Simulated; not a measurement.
# TiO2: B on a Ti site

Aim: put B on a Ti site into a supercell of TiO2, relax it, and see where its spin, its levels and any extra charge sit.

Method: DFT PBE, scalar-relativistic, plane waves, PAW.

### 1 The starting structure

Symmetry: P4_2/mnm, No. 136, tetragonal system. Conventional cell: a = 4.592 Å, b = 4.592 Å, c = 2.957 Å, α = 90.00°, β = 90.00°, γ = 90.00°. Ti (site symmetry mmm) has 6 O at 1.95 to 1.98 Å as nearest neighbours. Around O (site symmetry m2m) lie 3 Ti at 1.95 to 1.98 Å.

Structure file:

```cif
data_structure
_symmetry_space_group_name_H-M 'P4_2/mnm'
_symmetry_Int_Tables_number 136
_cell_length_a 4.5922
_cell_length_b 4.5922
_cell_length_c 2.9574
_cell_angle_alpha 90.000
_cell_angle_beta 90.000
_cell_angle_gamma 90.000
_cell_volume 62.37
loop_
_atom_site_label
_atom_site_type_symbol
_atom_site_symmetry_multiplicity
_atom_site_Wyckoff_symbol
_atom_site_fract_x
_atom_site_fract_y
_atom_site_fract_z
_atom_site_occupancy
Ti1 Ti 2 a 0.00000 0.00000 0.00000 1
O1 O 4 f 0.30496 0.30496 0.00000 1
```

The runs take a perfect supercell of 48 atoms; the defect goes to fractional position (0.000, 0.000, 0.000).

### 2 The perfect supercell

input.yaml reads:

```yaml
crystal:
  lattice:
    - [-4.5922, -4.5922, 2.9574]
    - [-4.5922, 4.5922, 2.9574]
    - [-9.1844, 0.0, -5.9148]
  atoms:
    - { symbol: Ti, position: [0.0, 0.0, 0.0] }
    - { symbol: Ti, position: [0.25, 0.25, 0.75] }
    - { symbol: Ti, position: [0.5, 0.5, 0.0] }
    - { symbol: Ti, position: [0.5, 0.5, 0.5] }
    - { symbol: Ti, position: [0.75, 0.75, 0.25] }
    - { symbol: Ti, position: [0.75, 0.75, 0.75] }
    - { symbol: Ti, position: [0.0, 0.0, 0.5] }
    - { symbol: Ti, position: [0.25, 0.25, 0.25] }
    - { symbol: Ti, position: [0.0, 0.5, 0.0] }
    - { symbol: Ti, position: [0.25, 0.75, 0.75] }
    - { symbol: Ti, position: [0.5, 0.0, 0.5] }
    - { symbol: Ti, position: [0.5, 0.0, 0.0] }
    - { symbol: Ti, position: [0.75, 0.25, 0.75] }
    - { symbol: Ti, position: [0.75, 0.25, 0.25] }
    - { symbol: Ti, position: [0.0, 0.5, 0.5] }
    - { symbol: Ti, position: [0.25, 0.75, 0.25] }
    - { symbol: O, position: [0.77128, 0.07624, 0.92376] }
    - { symbol: O, position: [0.02128, 0.32624, 0.67376] }
    - { symbol: O, position: [0.27128, 0.57624, 0.92376] }
    - { symbol: O, position: [0.27128, 0.57624, 0.42376] }
    - { symbol: O, position: [0.52128, 0.82624, 0.17376] }
    - { symbol: O, position: [0.52128, 0.82624, 0.67376] }
    - { symbol: O, position: [0.77128, 0.07624, 0.42376] }
    - { symbol: O, position: [0.02128, 0.32624, 0.17376] }
    - { symbol: O, position: [0.17376, 0.97872, 0.82624] }
    - { symbol: O, position: [0.42376, 0.22872, 0.57624] }
    - { symbol: O, position: [0.67376, 0.47872, 0.82624] }
    - { symbol: O, position: [0.67376, 0.47872, 0.32624] }
    - { symbol: O, position: [0.92376, 0.72872, 0.07624] }
    - { symbol: O, position: [0.92376, 0.72872, 0.57624] }
    - { symbol: O, position: [0.17376, 0.97872, 0.32624] }
    - { symbol: O, position: [0.42376, 0.22872, 0.07624] }
    - { symbol: O, position: [0.97872, 0.67376, 0.82624] }
    - { symbol: O, position: [0.22872, 0.92376, 0.57624] }
    - { symbol: O, position: [0.47872, 0.17376, 0.32624] }
    - { symbol: O, position: [0.47872, 0.17376, 0.82624] }
    - { symbol: O, position: [0.72872, 0.42376, 0.57624] }
    - { symbol: O, position: [0.72872, 0.42376, 0.07624] }
    - { symbol: O, position: [0.97872, 0.67376, 0.32624] }
    - { symbol: O, position: [0.22872, 0.92376, 0.07624] }
    - { symbol: O, position: [0.07624, 0.27128, 0.92376] }
    - { symbol: O, position: [0.32624, 0.52128, 0.67376] }
    - { symbol: O, position: [0.57624, 0.77128, 0.92376] }
    - { symbol: O, position: [0.57624, 0.77128, 0.42376] }
    - { symbol: O, position: [0.82624, 0.02128, 0.17376] }
    - { symbol: O, position: [0.82624, 0.02128, 0.67376] }
    - { symbol: O, position: [0.07624, 0.27128, 0.42376] }
    - { symbol: O, position: [0.32624, 0.52128, 0.17376] }
basis:
  ecutwfc: 420
  fft_grid_basis: typed
kpoints:
  mp_grid: { grid: [2, 2, 1] }
hamiltonian:
  xc: pbe
  pseudopotentials: { kind: paw }
scf:
  occupations: { method: gaussian, width: 0.05 }
output:
  forces: true
  stress: false
  eigenvalues: true
  bader: false
  write_density: true
  volumetric_format: npy
```

On the command line:

```console
dft run input.yaml --threads 4 --pin off --max-ram 10240MiB --backend cpu --events-out ev --progress --plain --runs-dir out
```

Output, shortened:

```text
Warning: RAYON_NUM_THREADS=4 ignored (pool sized by the plan → 4); use --threads N
[...]
Pseudopotentials: kind: paw
Pseudopotential: Ti, paw, valence charge 12, recommended cutoff 420 eV (normal), Ti.paw
Pseudopotential: O, paw, valence charge 6, recommended cutoff 420 eV (normal), O.paw
Functional definition: PBE
[...]
Crystal: 48 atoms, lattice volume = 498.932 Å³
Basis set: ecut = 420 eV, 9765 PW (Γ), exchange–correlation on 96×96×150 points (8 copies of the dense FFT grid, shifted against one another)
Bands: 240, of which v1, the nominal top of the filled ones, is band 192 counted from 1 (191 counted from 0)
Symmetry: 32 space group operations
Space group: P42/mnm (ITA 136), of the structure as read, at distance tolerance 7.9e-5 Å
[...]
SCF iter   7: F=-58218.041797 eV  HF=-58218.041797 eV  |F-HF|=6.88e-8  |Δ(HF+E_count)|=   8.25e-7  Δρ=3.67e-6  dr2=6.62e-8  ethr=2.60e-11  ⟨swp⟩=5.3  Hψ=2743  notcnv=0
[...]
SCF converged after 7 iterations
Free energy (F): -58218.041797 eV
[...]
E sigma→0 (E₀):  -58218.041797 eV
Fermi energy:    10.097296 eV
[...]
--- Forces (eV/Å), atoms counted from 1 ---
  atom   1  Ti     0.00000000    -0.00000000     0.00000000
  atom   2  Ti     0.00000000    -0.00000000    -0.00000000
  atom   3  Ti     0.00000000     0.00000000    -0.00000000
  atom   4  Ti    -0.00000000    -0.00000000     0.00000000
  atom   5  Ti     0.00000000     0.00000000     0.00000000
  atom   6  Ti     0.00000000    -0.00000000     0.00000000
  atom   7  Ti     0.00000000    -0.00000000    -0.00000000
  atom   8  Ti     0.00000000    -0.00000000    -0.00000000
[...]
--- Band table (eV) ---
[...]
```

It took 3.8 s on 4 threads of Intel Xeon Platinum 8488C (Sapphire Rapids), shared host; peak memory 1.9 GiB.

### 3 Relaxing the defect cell


input.yaml: that of step 2 with these lines changed.

```diff
@@ -6,7 +6,7 @@
   atoms:
-    - { symbol: Ti, position: [0.0, 0.0, 0.0] }
-    - { symbol: Ti, position: [0.25, 0.25, 0.75] }
+    - { symbol: B, position: [0.003372637, -0.0001563033, -0.0037693003], spin: 0.5 }
+    - { symbol: Ti, position: [0.2469562947, 0.2554156324, 0.7465933268] }
     - { symbol: Ti, position: [0.5, 0.5, 0.0] }
     - { symbol: Ti, position: [0.5, 0.5, 0.5] }
-    - { symbol: Ti, position: [0.75, 0.75, 0.25] }
+    - { symbol: Ti, position: [0.747093564, 0.7494152553, 0.2527421228] }
     - { symbol: Ti, position: [0.75, 0.75, 0.75] }
@@ -22,3 +22,3 @@
     - { symbol: Ti, position: [0.25, 0.75, 0.25] }
-    - { symbol: O, position: [0.77128, 0.07624, 0.92376] }
+    - { symbol: O, position: [0.7739610647, 0.0695304234, 0.9265952632], spin: 0.5 }
     - { symbol: O, position: [0.02128, 0.32624, 0.67376] }
@@ -30,3 +30,3 @@
     - { symbol: O, position: [0.02128, 0.32624, 0.17376] }
-    - { symbol: O, position: [0.17376, 0.97872, 0.82624] }
+    - { symbol: O, position: [0.1780023613, 0.9802441742, 0.8265221407], spin: 0.5 }
     - { symbol: O, position: [0.42376, 0.22872, 0.57624] }
@@ -34,3 +34,3 @@
     - { symbol: O, position: [0.67376, 0.47872, 0.32624] }
-    - { symbol: O, position: [0.92376, 0.72872, 0.07624] }
+    - { symbol: O, position: [0.9215313427, 0.7302434725, 0.0718010707], spin: 0.5 }
     - { symbol: O, position: [0.92376, 0.72872, 0.57624] }
@@ -45,4 +45,4 @@
     - { symbol: O, position: [0.97872, 0.67376, 0.32624] }
-    - { symbol: O, position: [0.22872, 0.92376, 0.07624] }
-    - { symbol: O, position: [0.07624, 0.27128, 0.92376] }
+    - { symbol: O, position: [0.228007, 0.9235554713, 0.0724801727], spin: 0.5 }
+    - { symbol: O, position: [0.0781048104, 0.266254855, 0.9228026138], spin: 0.5 }
     - { symbol: O, position: [0.32624, 0.52128, 0.67376] }
@@ -50,3 +50,3 @@
     - { symbol: O, position: [0.57624, 0.77128, 0.42376] }
-    - { symbol: O, position: [0.82624, 0.02128, 0.17376] }
+    - { symbol: O, position: [0.8278478772, 0.0160096064, 0.1808370971], spin: 0.5 }
     - { symbol: O, position: [0.82624, 0.02128, 0.67376] }
@@ -54,2 +54,4 @@
     - { symbol: O, position: [0.32624, 0.52128, 0.17376] }
+magnetization:
+  spin_polarized: true
 basis:
@@ -67,5 +69,10 @@
   stress: false
-  eigenvalues: true
+  eigenvalues: false
   bader: false
-  write_density: true
+  write_density: false
   volumetric_format: npy
+  populations: true
+relax:
+  adjacent_minimum: "off"
+  max_steps: 25
+  f_tol: 0.05
```

On the command line:

```console
dft run input.yaml --threads 4 --pin off --max-ram 10240MiB --backend cpu --events-out ev --progress --plain --runs-dir out
```

Output:

```text
settings of this run that can trade accuracy for cost: output.eigenvalues: false. Do not mix this run's numbers with those of runs without the same settings; the input reference describes each key
Warning: RAYON_NUM_THREADS=4 ignored (pool sized by the plan → 4); use --threads N
Engine: dft, x86_64-unknown-linux-gnu
Pseudopotentials: kind: paw
Pseudopotential: B, paw, valence charge 3, recommended cutoff 420 eV (normal), B.paw
Pseudopotential: Ti, paw, valence charge 12, recommended cutoff 420 eV (normal), Ti.paw
Pseudopotential: O, paw, valence charge 6, recommended cutoff 420 eV (normal), O.paw
Functional definition: PBE
  parameter kappa = 0.804
  parameter beta = 0.06672455060314922
  exchange = pbe_x(kappa = kappa, mu = beta*pi^2/3)
  correlation = pbe_c(beta = beta)
Crystal: 48 atoms, lattice volume = 498.932 Å³
Basis set: ecut = 420 eV, 9765 PW (Γ), exchange–correlation on 96×96×150 points (8 copies of the dense FFT grid, shifted against one another)
Bands: 238, of which v1, the nominal top of the filled ones, is band 188 counted from 1 (187 counted from 0)
Symmetry: 1 space group operations
Space group: P1 (ITA 1), of the structure as read, at distance tolerance 7.9e-5 Å
Magnetic group: BNS 1.1 (UNI 1), of the structure as read, at distance tolerance 7.9e-5 Å
k-points: 4
Non-local potential: B, projectors of the file, l = 0: 2, l = 1: 2, l = 2: 1
Non-local potential: Ti, projectors of the file, l = 0: 3, l = 1: 2, l = 2: 3, l = 3: 1
Non-local potential: O, projectors of the file, l = 0: 2, l = 1: 2, l = 2: 1
PAW form: soft (Blöchl's): semilocal exchange-correlation on the pseudo side does not see the compensation charge
PAW one-centre angular grid: B, 110 points (default); XC on 64 Gauss nodes
PAW one-centre angular grid: Ti, 590 points (default); XC on 64 Gauss nodes
PAW one-centre angular grid: O, 110 points (default); XC on 64 Gauss nodes
Initial density: superposition of atomic densities (chi_scale 0.1, normalization cell, long waves kept (reshape's long-wave potential 0.39 eV rms))
Starting moments: Σ|m| = 3.5 μB on 7 of 48 sites
Initial wavefunctions: pseudopotential atomic-orbital guess
Functional: x = pbe(κ = 0.804, μ = 0.2195149727645171), c = pbe(β = 0.06672455060314922)
SCF iter   1: F=—  HF=-55869.706931 eV  |F-HF|=—  |Δ(HF+E_count)|=         —  Δρ=4.39e-2 (↑4.39e-2 ↓4.00e-2)  dr2=6.91e1  dr2_m=3.14e-1  M=1.000 μB ∫|m|=2.657 μB  β_m=0.30  ethr=3.10e-3  ⟨swp⟩=4.4  Hψ=6820  notcnv=0  defer=26
Mixer restart at iter 1: flushing history
preconditioner: auto → Kerker (q_TF=auto, 2.601 Å⁻¹)  [metal: Δε(μ)=0.022 eV  Ē_g=9.554 eV  σ=0.050 eV  W_gap=0.25  n_scr=140 (ndim 8)  ℏωp=26.5 eV  f_vac=0.000  D(μ)=13.11/eV (n_scr^D=92)]
spin=Collinear: Kerker preconditioning applied to the charge; magnetization (m = ρ↑ − ρ↓) channel mixes plain (no charge-response kernel on spin).
SCF iter   2: F=—  HF=-55861.771300 eV  |F-HF|=—  |Δ(HF+E_count)|=    7.94e0  Δρ=2.66e-2 (↑2.66e-2 ↓2.52e-2)  dr2=3.23e1  dr2_m=2.47e-1  M=1.000 μB ∫|m|=2.229 μB  β_m=0.49  ethr=3.10e-3  ⟨swp⟩=2.9  Hψ=3169  notcnv=0  defer=337
SCF iter   3: F=—  HF=-55862.771223 eV  |F-HF|=—  |Δ(HF+E_count)|=    1.00e0  Δρ=1.36e-2 (↑1.18e-2 ↓1.36e-2)  dr2=5.54e0  dr2_m=6.83e-2  M=1.000 μB ∫|m|=1.620 μB  β_m=0.60  ethr=3.10e-3  ⟨swp⟩=2.0  Hψ=2904  notcnv=0  defer=341
SCF iter   4: F=—  HF=-55864.509480 eV  |F-HF|=—  |Δ(HF+E_count)|=    1.74e0  Δρ=9.67e-3 (↑8.31e-3 ↓9.67e-3)  dr2=1.21e0  dr2_m=7.55e-2  M=0.500 μB ∫|m|=1.002 μB  β_m=0.59  ethr=1.48e-3  ⟨swp⟩=2.1  Hψ=2865  notcnv=0  defer=341
SCF iter   5: F=—  HF=-55864.553648 eV  |F-HF|=—  |Δ(HF+E_count)|=   4.42e-2  Δρ=4.56e-3 (↑3.28e-3 ↓4.56e-3)  dr2=3.30e-1  dr2_m=2.54e-2  M=0.500 μB ∫|m|=0.860 μB  β_m=0.71  ethr=3.23e-4  ⟨swp⟩=2.8  Hψ=2437  notcnv=0  defer=336
SCF iter   6: F=—  HF=-55864.588163 eV  |F-HF|=—  |Δ(HF+E_count)|=   3.45e-2  Δρ=2.05e-3 (↑2.05e-3 ↓1.73e-3)  dr2=1.02e-1  dr2_m=2.56e-3  M=0.450 μB ∫|m|=0.645 μB  β_m=0.70  ethr=8.81e-5  ⟨swp⟩=2.0  Hψ=2817  notcnv=0  defer=336
[... 116 lines left out ...]
    - { symbol: O, position: [0.2705692456085061, 0.5672330557364118, 0.9271036159179227] }
    - { symbol: O, position: [0.2717635801285585, 0.5740728445402419, 0.42950991878473377] }
    - { symbol: O, position: [0.5346510596876226, 0.8196953490407639, 0.1764324988076268] }
    - { symbol: O, position: [0.5181135465368234, 0.8191879785468859, 0.6784648988423271] }
    - { symbol: O, position: [0.7688053648844851, 0.08196033042656542, 0.43176871774010883] }
    - { symbol: O, position: [0.02559408441186821, 0.3491074447009643, 0.17133506768163234] }
    - { symbol: O, position: [0.14580140089844007, 0.9604958416469829, 0.8206022259988888] }
    - { symbol: O, position: [0.416641654856996, 0.21881106069522704, 0.584872795963441] }
    - { symbol: O, position: [0.6694702101808896, 0.4714810831158002, 0.8281628520637525] }
    - { symbol: O, position: [0.6722088183979424, 0.47804311828509316, 0.33090345991179043] }
    - { symbol: O, position: [0.945784310806713, 0.7962556607239071, 0.047398929525949096] }
    - { symbol: O, position: [0.921251215597964, 0.7260685504831474, 0.5753828450059246] }
    - { symbol: O, position: [0.17163200278059468, 0.9813681104007833, 0.3243338984328067] }
    - { symbol: O, position: [0.435536585168792, 0.22516201638643596, 0.07938373592289955] }
    - { symbol: O, position: [0.9758851382163729, 0.6515997576872012, 0.8295807560261278] }
    - { symbol: O, position: [0.23046894312051294, 0.9147908724177074, 0.5734284955467022] }
    - { symbol: O, position: [0.4716571254803269, 0.1811535394899383, 0.33247070482887964] }
    - { symbol: O, position: [0.47319629915713246, 0.16915613658619144, 0.8315009192547937] }
    - { symbol: O, position: [0.7281518982431433, 0.4207949465901361, 0.5760276584451767] }
    - { symbol: O, position: [0.7349365471164153, 0.44061231234078796, 0.07558997680019808] }
    - { symbol: O, position: [0.9843408469488205, 0.6683784183235135, 0.3232082489664425] }
    - { symbol: O, position: [0.24951583402450112, 0.9183721472756089, 0.07960656344592709] }
    - { symbol: O, position: [0.056674373315131366, 0.17985397843279238, 0.9400150259297616] }
    - { symbol: O, position: [0.3200711711798578, 0.5077452126473416, 0.681513799837659] }
    - { symbol: O, position: [0.5798941238928914, 0.7695400722645767, 0.9231593998000422] }
    - { symbol: O, position: [0.5791670594903697, 0.770654381404672, 0.42813518859681426] }
    - { symbol: O, position: [0.8067219060224835, 0.028937253415017572, 0.2003133478326138] }
    - { symbol: O, position: [0.8248141826947124, 0.015619020262293254, 0.6761063077774122] }
    - { symbol: O, position: [0.07686492015567942, 0.269874561154168, 0.42679297251847315] }
    - { symbol: O, position: [0.33197844120907594, 0.5214915107478437, 0.17444772392473124] }
--- Löwdin populations: 48 sites ---
  site symbol       q [e]    m [muB]
     0      B      2.4456    -0.0124
     1     Ti     10.6036    -0.0176
     2     Ti     10.6327    -0.0018
     3     Ti     10.6333     0.0015
     4     Ti     10.6536     0.0013
     5     Ti     10.6350    -0.0025
     6     Ti     10.6400     0.0005
     7     Ti     10.6353     0.0016
     8     Ti     10.6501    -0.0037
     9     Ti     10.6499    -0.0060
    10     Ti     10.6328     0.0017
    11     Ti     10.6467    -0.0035
    12     Ti     10.6291    -0.0050
    13     Ti     10.6497     0.0003
    14     Ti     10.6308     0.0001
    15     Ti     10.6547     0.0014
    16      O      6.5317     0.1112
    17      O      6.6345     0.0216
    18      O      6.6492     0.0054
    19      O      6.6438    -0.0043
    20      O      6.6422    -0.0022
    21      O      6.6354     0.0010
    22      O      6.6388    -0.0055
    23      O      6.6444     0.0014
    24      O      6.5344     0.0736
    25      O      6.6449    -0.0095
    26      O      6.6336     0.0085
    27      O      6.6388    -0.0048
    28      O      6.5192     0.0059
    29      O      6.6475    -0.0025
    30      O      6.6518    -0.0005
    31      O      6.6447     0.0013
    32      O      6.6473     0.0104
    33      O      6.6337     0.0122
    34      O      6.6296    -0.0070
    35      O      6.6538     0.0166
    36      O      6.6387    -0.0041
    37      O      6.6370     0.0076
    38      O      6.6562    -0.0021
    39      O      6.4688     0.0240
    40      O      6.4433     0.2706
    41      O      6.6423    -0.0002
    42      O      6.6407     0.0116
    43      O      6.6354    -0.0028
    44      O      6.5004    -0.0008
    45      O      6.6346     0.0097
    46      O      6.6402     0.0007
    47      O      6.6393    -0.0013
  spilling = 0.003469 (of n_electrons = 375.000000)
settings of this run that can trade accuracy for cost: output.eigenvalues: false. Do not mix this run's numbers with those of runs without the same settings; the input reference describes each key
```

Run time: 4.2 min. Hardware: 4 threads of Intel Xeon Platinum 8488C (Sapphire Rapids), shared host; peak memory 2.7 GiB.

```tsv
step	energy from step 1 (eV)	largest force component (eV/Å)
1	0.000	1.784
2	-1.009	1.102
3	-1.341	0.477
4	-1.853	1.252
5	-2.498	1.430
6	-3.092	1.388
7	-3.641	0.652
8	-3.694	0.431
9	-3.463	1.940
10	-3.806	0.316
11	-3.814	0.252
12	-3.809	0.225
13	-3.836	0.076
14	-3.839	0.028
```

(Continued in part 2 of 3.)
